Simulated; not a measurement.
**HCl on a Al(111) slab cut from the Fm-3m phase: a line through a two-coordinate scan**

How does the energy of HCl on a Al(111) slab cut from the Fm-3m phase (12 atoms of substrate and one adsorbate in a 2 × 2 cell) vary with height of the HCl axis above the plane of Al9, at distance Cl13-H14 = 1.721 Å?

Program: an electronic-structure code. Level of theory: DFT PBE, scalar-relativistic, plane waves, PAW. These are calculated values, not measurements.

17 further runs of the same task are left out: 17 set aside as unsound or not needed. Runs told in other sessions of the task aren't counted.

**1. The structure to begin with**

It takes space group P1 (No. 1, triclinic). The conventional cell has a = 5.714 Å, b = 5.714 Å, c = 22.601 Å, α = 90.00°, β = 90.00°, γ = 120.00°. Al (site symmetry 1) has 9 Al at 2.83 to 2.86 Å in its first shell of neighbours. Al (site symmetry 1) has 12 Al at 2.83 to 2.86 Å in its first shell of neighbours. Only part of the 14 independent sites is listed.

Coordinates:

```
Al Cl H
1.0
     5.71352    0.00000    0.00000
    -2.85676    4.94805    0.00000
     0.00000    0.00000   22.60138
Al Cl H
12 1 1
Direct
  0.33333 0.16667 0.17698
  0.33333 0.66667 0.17698
  0.83333 0.16667 0.17698
  0.83333 0.66667 0.17698
  0.16667 0.33333 0.27878
  0.16667 0.83333 0.27878
  0.66667 0.33333 0.27878
  0.66667 0.83333 0.27878
  0.00000 0.00000 0.38057
  0.00000 0.50000 0.38057
  0.50000 0.00000 0.38057
  0.50000 0.50000 0.38057
  0.34939 0.25000 0.43012
  0.65061 0.25000 0.43012
```

This is the geometry of the first run shown, built on a cell relaxed beforehand with the same method.

**2. Plan of the line**

Atoms count from 1 in the order of the input.

HCl lies flat over one site of a rigid substrate while its bond length and height are varied.

The axes are (1) distance Cl13-H14: 8 values from 1.190 to 3.190 Å; (2) height of the HCl axis above the plane of Al9: 8 values from 0.80 to 3.60 Å.

Nothing else is relaxed. Points are written as (first, second).

**3. The run at (1.721 Å, 1.12 Å)**

A dipole layer in the vacuum cancels the field that periodic copies would set up if the slab's two faces differ.

File input.yaml:

```yaml
crystal:
  lattice:
    - [5.7135165839, 0.0, 0.0]
    - [-2.8567582919, 4.9480505066, 0.0]
    - [0.0, 0.0, 22.6013781961]
  atoms:
    - { symbol: Al, position: [0.3333333333, 0.1666666667, 0.1769803578] }
    - { symbol: Al, position: [0.3333333333, 0.6666666667, 0.1769803578] }
    - { symbol: Al, position: [0.8333333333, 0.1666666667, 0.1769803578] }
    - { symbol: Al, position: [0.8333333333, 0.6666666667, 0.1769803578] }
    - { symbol: Al, position: [0.1666666667, 0.3333333333, 0.2787759138] }
    - { symbol: Al, position: [0.1666666667, 0.8333333333, 0.2787759138] }
    - { symbol: Al, position: [0.6666666667, 0.3333333333, 0.2787759138] }
    - { symbol: Al, position: [0.6666666667, 0.8333333333, 0.2787759138] }
    - { symbol: Al, position: [0.0, 0.0, 0.3805687477] }
    - { symbol: Al, position: [0.0, 0.5, 0.3805687477] }
    - { symbol: Al, position: [0.5, 0.0, 0.3805687477] }
    - { symbol: Al, position: [0.5, 0.5, 0.3805687477] }
    - { symbol: Cl, position: [0.3493922285, 0.25, 0.4301232479] }
    - { symbol: H, position: [0.6506077715, 0.25, 0.4301232479] }
basis:
  ecutwfc: 420
kpoints:
  mp_grid: { grid: [6, 6, 1] }
hamiltonian:
  xc: pbe
  pseudopotentials: { kind: paw, paw: { folder: soft_1 } }
scf:
  occupations: { method: gaussian, width: 0.1 }
output:
  forces: true
  eigenvalues: true
efield:
  axis: 3
  dipole_correction: true
  ramp_width: 0.04
```

On the command line:

```bash
$ dft run input.yaml --threads 1 --pin off --max-ram 3072MiB --backend cpu --events-out ev --progress --plain --runs-dir out
```

The log of the run, cut to the lines that bear on the results:

```text
Warning: RAYON_NUM_THREADS=1 ignored (pool sized by the plan → 1); use --threads N
[...]
Pseudopotentials: kind: paw
Pseudopotential: Al, paw, valence charge 3, recommended cutoff 420 eV (normal), <dir>
Pseudopotential: Cl, paw, valence charge 7, recommended cutoff 420 eV (normal), <dir>
Pseudopotential: H, paw, valence charge 1, recommended cutoff 420 eV (normal), <dir>
Functional definition: PBE
[...]
Crystal: 14 atoms, lattice volume = 638.958 Å³
Basis set: ecut = 420 eV, 12591 PW (Γ), exchange–correlation on 80×80×320 points (8 copies of the dense FFT grid, shifted against one another)
Bands: 36, of which v1, the nominal top of the filled ones, is band 22 counted from 1 (21 counted from 0)
Symmetry: 1 space group operations
Space group: P1 (ITA 1), of the structure as read, at distance tolerance 8.6e-5 Å
k-points: 20 of 36 (time reversal used)
[...]
SCF iter   1: F=—  HF=-7540.283760 eV  |F-HF|=—  |Δ(HF+E_count)|=         —  Δρ=2.43e-2  dr2=1.64e1  ethr=3.10e-3  p=-0.000 e·Å  D=-3.09e-7 V/Å  ΔV_dip=0.00 eV  dr2_dipole=1.00e-1  V_vac-E_F(+/−)=6.49/6.49 eV  ⟨swp⟩=10.1  Hψ=5201  notcnv=0  defer=8
[...]
SCF iter  10: F=-7536.919160 eV  HF=-7536.919160 eV  |F-HF|=2.78e-8  |Δ(HF+E_count)|=   1.93e-7  Δρ=1.13e-6  dr2=1.30e-8  ethr=2.27e-10  p=0.130 e·Å  D=3.69e-2 V/Å  ΔV_dip=-0.83 eV  dr2_dipole=5.68e-10  V_vac-E_F(+/−)=3.09/3.93 eV  ⟨swp⟩=32.2  Hψ=7026  notcnv=0
[...]
SCF converged after 10 iterations
Free energy (F): -7536.919160 eV
[...]
E sigma→0 (E₀):  -7536.905679 eV
Entropy (-TS):   -0.026963 eV (-1.926 meV/atom)
Fermi energy:    0.479629 eV
Dipole field:    D = 0.036953 V/Å  (p = 0.130487 e·Å, saw-weighted, corrected)
Work function:   Φ+ = 3.0921 eV   Φ− = 3.9273 eV
Levels:          The Fermi level and band energies are counted from a zero that moves with the ramp; work functions are not
[...]
--- Forces (eV/Å), atoms counted from 1 ---
  atom   1  Al    -0.01089563    -0.05097240     0.01439748
  atom   2  Al     0.05982439    -0.03586298    -0.10569375
  atom   3  Al     0.04595601    -0.01069377    -0.01335521
  atom   4  Al    -0.03998962    -0.02552002    -0.10102240
  atom   5  Al    -0.05541050     0.11173042     0.25011785
  atom   6  Al    -0.07179925     0.06611532     0.11500208
  atom   7  Al    -0.04150783     0.05760902     0.33779837
  atom   8  Al    -0.08073611    -0.01651738    -0.09433106
[...]
--- Band table (eV; the first three rows and the last of 20) ---
[...]
```

Run time: 16 s. Hardware: 1 thread of AMD EPYC 9R45 (Zen 5), shared host; peak memory 0.81 GiB.

From the log: work function 3.09 eV (top face), 3.93 eV (bottom face); dipole along +c 0.130 e·Å per cell.

**4. Grid point (1.721 Å, 1.44 Å)**

input.yaml, as its differences from that of step 3:

```diff
@@ -18,4 +18,4 @@
     - { symbol: Al, position: [0.5, 0.5, 0.3805687477] }
-    - { symbol: Cl, position: [0.3493922285, 0.25, 0.4301232479] }
-    - { symbol: H, position: [0.6506077715, 0.25, 0.4301232479] }
+    - { symbol: Cl, position: [0.3493922285, 0.25, 0.4442816765] }
+    - { symbol: H, position: [0.6506077715, 0.25, 0.4442816765] }
 basis:
```

On the command line:

```bash
$ dft run input.yaml --threads 1 --pin off --max-ram 3072MiB --backend cpu --events-out ev --progress --plain --runs-dir out
```

The log of the run, cut to the lines that bear on the results:

```text
[...]
SCF converged after 10 iterations
Free energy (F): -7540.585078 eV
[...]
E sigma→0 (E₀):  -7540.568002 eV
Entropy (-TS):   -0.034151 eV (-2.439 meV/atom)
Fermi energy:    0.303694 eV
Dipole field:    D = 0.026393 V/Å  (p = 0.093196 e·Å, saw-weighted, corrected)
Work function:   Φ+ = 3.4540 eV   Φ− = 4.0505 eV
Levels:          The Fermi level and band energies are counted from a zero that moves with the ramp; work functions are not
[...]
--- Forces (eV/Å), atoms counted from 1 ---
  atom   1  Al    -0.03019006    -0.05614666     0.00563054
  atom   2  Al     0.05112236    -0.01488448    -0.17657604
  atom   3  Al     0.05231251    -0.03351334    -0.08673390
  atom   4  Al    -0.03690683     0.00927997    -0.16951578
  atom   5  Al    -0.04613830     0.07324757     0.28872444
  atom   6  Al    -0.06634275    -0.00691696     0.05419272
  atom   7  Al    -0.00434780     0.03982256     0.40311647
  atom   8  Al    -0.07322473     0.02578885    -0.17283147
[...]
--- Band table (eV; the first three rows and the last of 20) ---
[...]
```

Run time: 15 s. Hardware: 1 thread of AMD EPYC 9R45 (Zen 5), shared host; peak memory 0.82 GiB.

This gives work function 3.45 eV (top face), 4.05 eV (bottom face); dipole along +c 0.093 e·Å per cell.

**5. Point (1.721 Å, 2.08 Å)**

input.yaml, as its differences from that of step 4:

```diff
@@ -18,4 +18,4 @@
     - { symbol: Al, position: [0.5, 0.5, 0.3805687477] }
-    - { symbol: Cl, position: [0.3493922285, 0.25, 0.4442816765] }
-    - { symbol: H, position: [0.6506077715, 0.25, 0.4442816765] }
+    - { symbol: Cl, position: [0.3493922285, 0.25, 0.4725985337] }
+    - { symbol: H, position: [0.6506077715, 0.25, 0.4725985337] }
 basis:
```

On the command line:

```bash
$ dft run input.yaml --threads 1 --pin off --max-ram 3072MiB --backend cpu --events-out ev --progress --plain --runs-dir out
```

The log of the run, cut to the lines that bear on the results:

```text
[...]
SCF converged after 10 iterations
Free energy (F): -7542.104684 eV
[...]
E sigma→0 (E₀):  -7542.088364 eV
Entropy (-TS):   -0.032640 eV (-2.331 meV/atom)
Fermi energy:    -0.023881 eV
Dipole field:    D = -0.013054 V/Å  (p = -0.046094 e·Å, saw-weighted, corrected)
Work function:   Φ+ = 4.3605 eV   Φ− = 4.0655 eV
Levels:          The Fermi level and band energies are counted from a zero that moves with the ramp; work functions are not
[...]
--- Forces (eV/Å), atoms counted from 1 ---
  atom   1  Al    -0.02796370    -0.04231173    -0.01349276
  atom   2  Al    -0.01706999     0.01626824    -0.18295937
  atom   3  Al     0.02681250    -0.05310700    -0.07419633
  atom   4  Al     0.01531034     0.02755534    -0.17590742
  atom   5  Al    -0.04736484     0.00519790     0.14433452
  atom   6  Al    -0.04108475    -0.03552455    -0.05144321
  atom   7  Al     0.04914785     0.02012071     0.19401294
  atom   8  Al    -0.00874232     0.06003490    -0.12661798
[...]
--- Band table (eV; the first three rows and the last of 20) ---
[...]
```

Wall time 15 s (1 thread of AMD EPYC 9R45 (Zen 5), shared host); peak memory 0.82 GiB.

Read from this run: work function 4.36 eV (top face), 4.07 eV (bottom face); dipole along +c -0.046 e·Å per cell.

**6. Grid point (1.721 Å, 2.60 Å)**

input.yaml, as its differences from that of step 5:

```diff
@@ -18,4 +18,4 @@
     - { symbol: Al, position: [0.5, 0.5, 0.3805687477] }
-    - { symbol: Cl, position: [0.3493922285, 0.25, 0.4725985337] }
-    - { symbol: H, position: [0.6506077715, 0.25, 0.4725985337] }
+    - { symbol: Cl, position: [0.3493922285, 0.25, 0.4956059803] }
+    - { symbol: H, position: [0.6506077715, 0.25, 0.4956059803] }
 basis:
```

On the command line:

```bash
$ dft run input.yaml --threads 1 --pin off --max-ram 3072MiB --backend cpu --events-out ev --progress --plain --runs-dir out
```

The log of the run, cut to the lines that bear on the results:

```text
[...]
SCF converged after 11 iterations
Free energy (F): -7542.160680 eV
[...]
E sigma→0 (E₀):  -7542.136223 eV
Entropy (-TS):   -0.048914 eV (-3.494 meV/atom)
Fermi energy:    -0.144775 eV
Dipole field:    D = -0.029184 V/Å  (p = -0.103051 e·Å, saw-weighted, corrected)
Work function:   Φ+ = 4.6976 eV   Φ− = 4.0380 eV
Levels:          The Fermi level and band energies are counted from a zero that moves with the ramp; work functions are not
[...]
--- Forces (eV/Å), atoms counted from 1 ---
  atom   1  Al    -0.00896932    -0.03719681    -0.01419821
  atom   2  Al    -0.02225934     0.03060726    -0.09039724
  atom   3  Al     0.00725530    -0.05101736    -0.05411368
  atom   4  Al     0.02644018     0.03087724    -0.09360354
  atom   5  Al     0.02592086     0.00071254     0.01529574
  atom   6  Al    -0.01436649     0.00437134    -0.06835244
  atom   7  Al    -0.01839649     0.00907415     0.03116348
  atom   8  Al     0.00252851    -0.00550672    -0.02244773
[...]
--- Band table (eV; the first three rows and the last of 20) ---
[...]
```

Run time: 15 s. Hardware: 1 thread of AMD EPYC 9R45 (Zen 5), shared host; peak memory 0.81 GiB.

This gives work function 4.70 eV (top face), 4.04 eV (bottom face); dipole along +c -0.103 e·Å per cell.

**7. Changing settings: ecutwfc 800 eV**

input.yaml, as its differences from that of step 6:

```diff
@@ -21,3 +21,3 @@
 basis:
-  ecutwfc: 420
+  ecutwfc: "800 eV"
 kpoints:
```

On the command line:

```bash
$ dft run input.yaml --threads 1 --pin off --max-ram 3072MiB --backend cpu --events-out ev --progress --plain --runs-dir out
```

The log of the run, cut to the lines that bear on the results:

```text
Warning: RAYON_NUM_THREADS=1 ignored (pool sized by the plan → 1); use --threads N
[...]
[... 5 set-up lines as earlier in the session ...]
[...]
Crystal: 14 atoms, lattice volume = 638.958 Å³
Basis set: ecut = 800 eV, 32895 PW (Γ), exchange–correlation on 108×108×432 points (8 copies of the dense FFT grid, shifted against one another)
Bands: 36, of which v1, the nominal top of the filled ones, is band 22 counted from 1 (21 counted from 0)
[... 2 set-up lines as earlier in the session ...]
k-points: 20 of 36 (time reversal used)
[...]
SCF converged after 11 iterations
Free energy (F): -7542.165725 eV
[...]
E sigma→0 (E₀):  -7542.141268 eV
Entropy (-TS):   -0.048915 eV (-3.494 meV/atom)
Fermi energy:    -0.144887 eV
Dipole field:    D = -0.029221 V/Å  (p = -0.103182 e·Å, saw-weighted, corrected)
Work function:   Φ+ = 4.6981 eV   Φ− = 4.0377 eV
Levels:          The Fermi level and band energies are counted from a zero that moves with the ramp; work functions are not
[...]
--- Forces (eV/Å), atoms counted from 1 ---
  atom   1  Al    -0.00897092    -0.03719093    -0.01395649
  atom   2  Al    -0.02225472     0.03060083    -0.09015529
  atom   3  Al     0.00725187    -0.05101543    -0.05387110
  atom   4  Al     0.02644021     0.03087235    -0.09336005
  atom   5  Al     0.02591667     0.00071571     0.01529663
  atom   6  Al    -0.01436343     0.00436950    -0.06834372
  atom   7  Al    -0.01839171     0.00907509     0.03115644
  atom   8  Al     0.00253125    -0.00550110    -0.02244628
[...]
--- Band table (eV; the first three rows and the last of 20) ---
[...]
```

Run time: 38 s. Hardware: 1 thread of AMD EPYC 9R45 (Zen 5), shared host; peak memory 1.6 GiB.

```tsv
run	ending	energy change	gap (eV)	force (eV/Å)	cycles	time
step 6	converged	0	0.00	2.13	11	15 s
variant	converged	-0.4 meV/atom	0.00	2.13	11	38 s
```

Changing the cutoff hardly moves the energy: -0.4 meV/atom. Cost: 38 s against 15 s.

**8. Grid point (1.721 Å, 3.00 Å)**

input.yaml, as its differences from that of step 6:

```diff
@@ -18,4 +18,4 @@
     - { symbol: Al, position: [0.5, 0.5, 0.3805687477] }
-    - { symbol: Cl, position: [0.3493922285, 0.25, 0.4956059803] }
-    - { symbol: H, position: [0.6506077715, 0.25, 0.4956059803] }
+    - { symbol: Cl, position: [0.3493922285, 0.25, 0.513304016] }
+    - { symbol: H, position: [0.6506077715, 0.25, 0.513304016] }
 basis:
```

On the command line:

```bash
$ dft run input.yaml --threads 1 --pin off --max-ram 3072MiB --backend cpu --events-out ev --progress --plain --runs-dir out
```

The log of the run, cut to the lines that bear on the results:

```text
Warning: RAYON_NUM_THREADS=1 ignored (pool sized by the plan → 1); use --threads N
[...]
[... 5 set-up lines as earlier in the session ...]
[...]
Crystal: 14 atoms, lattice volume = 638.958 Å³
Basis set: ecut = 420 eV, 12591 PW (Γ), exchange–correlation on 80×80×320 points (8 copies of the dense FFT grid, shifted against one another)
Bands: 36, of which v1, the nominal top of the filled ones, is band 22 counted from 1 (21 counted from 0)
[... 2 set-up lines as earlier in the session ...]
k-points: 20 of 36 (time reversal used)
[...]
SCF converged after 17 iterations
Free energy (F): -7542.171698 eV
[...]
E sigma→0 (E₀):  -7542.149966 eV
Entropy (-TS):   -0.043465 eV (-3.105 meV/atom)
Fermi energy:    -0.150174 eV
Dipole field:    D = -0.032678 V/Å  (p = -0.115391 e·Å, saw-weighted, corrected)
Work function:   Φ+ = 4.7389 eV   Φ− = 4.0004 eV
Levels:          The Fermi level and band energies are counted from a zero that moves with the ramp; work functions are not
[...]
--- Forces (eV/Å), atoms counted from 1 ---
  atom   1  Al    -0.00566377    -0.02421242    -0.01016261
  atom   2  Al    -0.01104319     0.02124863    -0.04567088
  atom   3  Al     0.00563588    -0.03413857    -0.02935704
  atom   4  Al     0.01225709     0.02431768    -0.04826490
  atom   5  Al     0.03467196    -0.00009527    -0.01090185
  atom   6  Al    -0.00745122     0.01359103    -0.05018266
  atom   7  Al    -0.03110997     0.00503798    -0.00037303
  atom   8  Al     0.00294193    -0.01941543     0.00247015
[...]
--- Band table (eV; the first three rows and the last of 20) ---
[...]
```

Wall time 18 s (1 thread of AMD EPYC 9R45 (Zen 5), shared host); peak memory 0.82 GiB.

From the log: work function 4.74 eV (top face), 4.00 eV (bottom face); dipole along +c -0.115 e·Å per cell.

**9. Point (1.721 Å, 3.60 Å)**

input.yaml, as its differences from that of step 8:

```diff
@@ -18,4 +18,4 @@
     - { symbol: Al, position: [0.5, 0.5, 0.3805687477] }
-    - { symbol: Cl, position: [0.3493922285, 0.25, 0.513304016] }
-    - { symbol: H, position: [0.6506077715, 0.25, 0.513304016] }
+    - { symbol: Cl, position: [0.3493922285, 0.25, 0.5398510697] }
+    - { symbol: H, position: [0.6506077715, 0.25, 0.5398510697] }
 basis:
```

On the command line:

```bash
$ dft run input.yaml --threads 1 --pin off --max-ram 3072MiB --backend cpu --events-out ev --progress --plain --runs-dir out
```

The log of the run, cut to the lines that bear on the results:

```text
Warning: RAYON_NUM_THREADS=1 ignored (pool sized by the plan → 1); use --threads N
[...]
[... 5 set-up lines as earlier in the session ...]
[...]
Crystal: 14 atoms, lattice volume = 638.958 Å³
Basis set: ecut = 420 eV, 12591 PW (Γ), exchange–correlation on 80×80×320 points (8 copies of the dense FFT grid, shifted against one another)
Bands: 36, of which v1, the nominal top of the filled ones, is band 22 counted from 1 (21 counted from 0)
[... 2 set-up lines as earlier in the session ...]
k-points: 20 of 36 (time reversal used)
[...]
SCF converged after 21 iterations
Free energy (F): -7542.148846 eV
[...]
E sigma→0 (E₀):  -7542.128952 eV
Entropy (-TS):   -0.039790 eV (-2.842 meV/atom)
Fermi energy:    -0.110221 eV
Dipole field:    D = -0.032596 V/Å  (p = -0.115100 e·Å, saw-weighted, corrected)
Work function:   Φ+ = 4.6872 eV   Φ− = 3.9505 eV
Levels:          The Fermi level and band energies are counted from a zero that moves with the ramp; work functions are not
[...]
--- Forces (eV/Å), atoms counted from 1 ---
  atom   1  Al    -0.00264789    -0.00513380    -0.00334733
  atom   2  Al    -0.00322798     0.00439138    -0.01243929
  atom   3  Al     0.00283963    -0.00794522    -0.00631196
  atom   4  Al     0.00334924     0.00675888    -0.01302413
  atom   5  Al     0.01482250    -0.00052248    -0.01121004
  atom   6  Al    -0.00285951     0.00703444    -0.02242225
  atom   7  Al    -0.01415150     0.00184319    -0.00633737
  atom   8  Al     0.00175819    -0.00974356     0.00233106
[...]
--- Band table (eV; the first three rows and the last of 20) ---
[...]
```

Run time: 21 s. Hardware: 1 thread of AMD EPYC 9R45 (Zen 5), shared host; peak memory 0.81 GiB.

From the log: work function 4.69 eV (top face), 3.95 eV (bottom face); dipole along +c -0.115 e·Å per cell.

**10. The line in numbers**

| height of the HCl axis above the plane of Al9 (Å) | step | energy (eV) | slope (eV per Å) | work function of the top face (eV) | dipole moment (e·Å) |
| --- | --- | --- | --- | --- | --- |
| 1.12 | 3 | 5.25 | −17.1 | 3.09 | 0.13 |
| 1.44 | 4 | 1.59 | −6.8 | 3.45 | 0.09 |
| 1.76 | – | 0.33 | −1.8 | 3.95 | 0.02 |
| 2.08 | 5 | 0.07 | −0.3 | 4.36 | −0.05 |
| 2.60 | 6 | 0.011 | −0.1 | 4.70 | −0.10 |
| 3.00 | 8 | 0.00 | 0.0 | 4.74 | −0.12 |
| 3.60 | 9 | 0.023 | 0.1 | 4.69 | −0.12 |

Energies count from the lowest point of the line. Rows without a step come from runs not printed here or follow by symmetry. Slopes come from the forces (and the stress, where the cell changes), not from differences of energies.

```tsv
run	outcome
step 7, run with ecutwfc 800 eV (against step 6)	-0.4 meV/atom
```

What this shows: Of the points computed the energy is lowest at 3.00 Å. The highest point computed, at 1.12 Å, lies 5.25 eV above the lowest. This is one cut through a surface in two coordinates; the map's lowest point lies off it. The runs have no spin polarisation; an open-shell atom or a torn bond's fragment regains its moment more than about 2.3 Å from its partners, so points where that holds lie too high, by up to some tenths of an eV; an intact closed-shell molecule is not affected. Spin polarisation is off in the runs that give these values; a magnetic solution could lie lower. Where forces pass 15 eV/Å atoms stand far too close, the PAW spheres overlap strongly and those numbers are rough.
